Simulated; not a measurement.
**WH (sextet): trial inputs and their diagnosis at distance W1–H2 = 3.102 Å**

2 inputs are run for WH (sextet) as typed; the log has to tell whether the result can be used and what must change.

The runs use an electronic-structure code, Gaussian basis; the settings change from run to run.

14 further runs of the same task are left out: 2 for a known fault of the program, 10 that didn't finish, 2 set aside as unsound or not needed.

**1. What is computed**

The geometry derives from a PBE0/def2-TZVP stationary point (not a proven minimum). One bond is set to the value named and the two fragments are kept rigid. No spin-orbit coupling is included. Elements past krypton take def2 core potentials.

2 atoms, charge 0, spin multiplicity 6.

Atoms are counted from 1 here; the program's logs count them from 0.

No contacts short enough for the rule that draws bonds.

As a file:

```
W     0.00000    0.00000    0.00000
H     0.00000    0.00000    3.10200
```

**2. Input 1**

The input, in.yaml:

```yaml
crystal:
  periodic: [false, false, false]
  atoms:
    - {symbol: W, position_ang: [0.000000, 0.000000, 0.000000]}
    - {symbol: H, position_ang: [0.000000, 0.000000, 3.102000]}
basis:
  gaussian: {orbitals: def2-TZVP}
magnetization: {spin_polarized: false, initial_magnetization: 5}
correlation: {method: sc_nevpt2, electrons: valence, active_space: {window: {electrons: 7, orbitals: 7}, states: [{multiplicity: 6, irrep: T2g, weights: [1]}]}}
scf: {lower_state_search: light}
```

Command:

```
dft run in.yaml --threads 1 --pin off --events-out ev --progress --plain --max-ram 2393MiB
```

Output:

```text
Functional definition: HF
  name "HF"
  cite "Fock, Z. Phys. 61, 126 (1930) doi:10.1007/BF01340294"
  parent pbe
  exchange = exact_x
  correlation = 0
666 factors; integrals over basis functions are off by at most 2.4e-7 eV
mean field evaluation 1: about -1816.6100 eV, gradient 9.2e0 eV
mean field evaluation 2: about -1816.6123 eV, gradient 9.2e0 eV
mean field evaluation 4: about -1817.7066 eV, gradient 1.6e0 eV
mean field evaluation 8: about -1817.8603 eV, gradient 1.3e0 eV
mean field evaluation 16: about -1817.9746 eV, gradient 8.0e-1 eV
mean field evaluation 32: about -1817.9334 eV, gradient 1.2e-5 eV
mean field evaluation 64: about -1817.9784 eV, gradient 9.5e-3 eV
mean field evaluation 96: about -1817.8034 eV, gradient 5.7e0 eV
mean field evaluation 128: about -1817.9707 eV, gradient 1.0e-1 eV
mean field evaluation 160: about -1817.9163 eV, gradient 3.1e-1 eV
mean field evaluation 192: about -1817.9164 eV, gradient 1.1e-1 eV
mean field evaluation 224: about -1817.9647 eV, gradient 1.9e-6 eV
mean field -1817.97844481 eV, -66.8094755766 hartree, gradient 2.2e-6 eV, S^2 8.750000; 18 other end points of the search recorded, 0 dependent functions left out
reference -1817.97844481 eV, -66.8094755766 hartree; 10, 5 occupied and 36, 41 virtual orbitals, 666 factors
Error: the irrep T2g is not accepted for these orbitals, which take A1, B1, B2, A2, or 1 to 4
```

Run time: 1.3 s. Hardware: 1 thread of Arm Neoverse V2, shared host.

What is wrong: The run stopped with an error. The symmetry label isn't in the molecule's group. Fix: name an irrep that the log lists.

**3. Input 2**

The input, in.yaml:

```yaml
crystal:
  periodic: [false, false, false]
  atoms:
    - {symbol: W, position_ang: [0.000000, 0.000000, 0.000000]}
    - {symbol: H, position_ang: [0.000000, 0.000000, 3.102000]}
basis:
  gaussian: {orbitals: def2-SVP}
magnetization: {spin_polarized: false, initial_magnetization: 5}
correlation: {method: mp4, electrons: valence}
accuracy: high
scf: {lower_state_search: full}
```

Same command.

Output:

```text
Error: YAML parse error: error: line 9 column 23: unknown variant `mp4`, expected one of mp2, rpa, ccsd, ccsd_t, bccd, bccd_t, ccsdt, ccsdt_q, ccsdt_q_b, ccsdtq, fci, sc_nevpt2, fic_nevpt4_sd, fic_mrcisd_q, fic_mrcisd_q_relaxed
  --> <input>:9:23
   |
 7 |   gaussian: {orbitals: def2-SVP}
 8 | magnetization: {spin_polarized: false, initial_magnetization: 5}
 9 | correlation: {method: mp4, electrons: valence}
   |                       ^ unknown variant `mp4`, expected one of mp2, rpa, ccsd, ccsd_t, bccd, bccd_t, ccsdt, ccsdt_q, ccsdt_q_b, ccsdtq, fci, sc_nevpt2, fic_nevpt4_sd, fic_mrcisd_q, fic_mrcisd_q_relaxed
10 | accuracy: high
11 | scf: {lower_state_search: full}
   |
```

It took 0.03 s on 1 thread of Arm Neoverse V2, shared host.

**Diagnosis.** The run was refused. The method's name isn't one that the program knows. Cure: name one from the list in the message.

**4. How the runs ended**

| input | level | ended | cause | time |
| --- | --- | --- | --- | --- |
| 1 | NEVPT2(7,7)/def2-TZVP | stopped by an error | the symmetry label isn't in the molecule's group | 1.3 s |
| 2 | 'mp4'/def2-SVP | refused | the method's name isn't one that the program knows | 0.03 s |

1 stopped by an error, 1 refused.
